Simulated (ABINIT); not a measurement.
Input of an ABINIT 10.8.3 (patched build) run:

Contents of run.abi:

```
# Datasets: one volume each
ndtset 7
scalecart1 3*0.9795861087
scalecart2 3*0.9864848297
scalecart3 3*0.9932883884
scalecart4 3*1.0000000000
scalecart5 3*1.0066227096
scalecart6 3*1.0131594038
scalecart7 3*1.0196128224

# Pseudopotentials
pp_dirpath "./"
pseudos "Te.LDA_PW-JTH.xml, Sn.LDA_PW-JTH.xml"

# Structure
acell 10.319016323 10.319016323 10.319016323
rprim
     0.0000000000     0.7071067812     0.7071067812
     0.7071067812     0.0000000000     0.7071067812
     0.7071067812     0.7071067812     0.0000000000
ntypat 2
znucl 52 50
natom 4
typat 1 1 1 2
xred
     0.5000000000     0.5000000000     0.5000000000
     0.7500000000     0.7500000000     0.7500000000
     0.2500000000     0.2500000000     0.2500000000
     0.0000000000     0.0000000000     0.0000000000

# Plane-wave basis
ecut 22.0
pawecutdg 44.0

# k points
kptopt 1
ngkpt 6 6 6
nshiftk 1
shiftk 0.0 0.0 0.0

# Exchange and correlation
ixc 7

# Bands and occupations
nband 20
occopt 3
tsmear 0.00183747

# SCF cycle
nstep 100
tolvrs 1.0e-9

# Output
iomode 3
prtwf 0
prtden 0
prteig 0
prtebands 0
enunit 2
prtvol 2
```

Potentials or basis: JTH PAW LDA v2.0.

Launch:

```sh
$ mpirun --bind-to none -np 4 abinit run.abi > log 2>&1
```

(1) Estimate the bulk modulus.

(2) What does it give for the equilibrium volume?

Results:

(1) 59 GPa (rough).

(2) 26.74 Å³/atom (rough: see the caveat).

Caveat: pressures at fixed basis lie under the slope of the energies; the minimum lies near or beyond the end of the volumes run.

Timing: the LDA equation of state behind this (4 atoms in its input) took 87 s on 4 MPI ranks of Arm Neoverse V1. The host was shared with other jobs, which can slow a run.
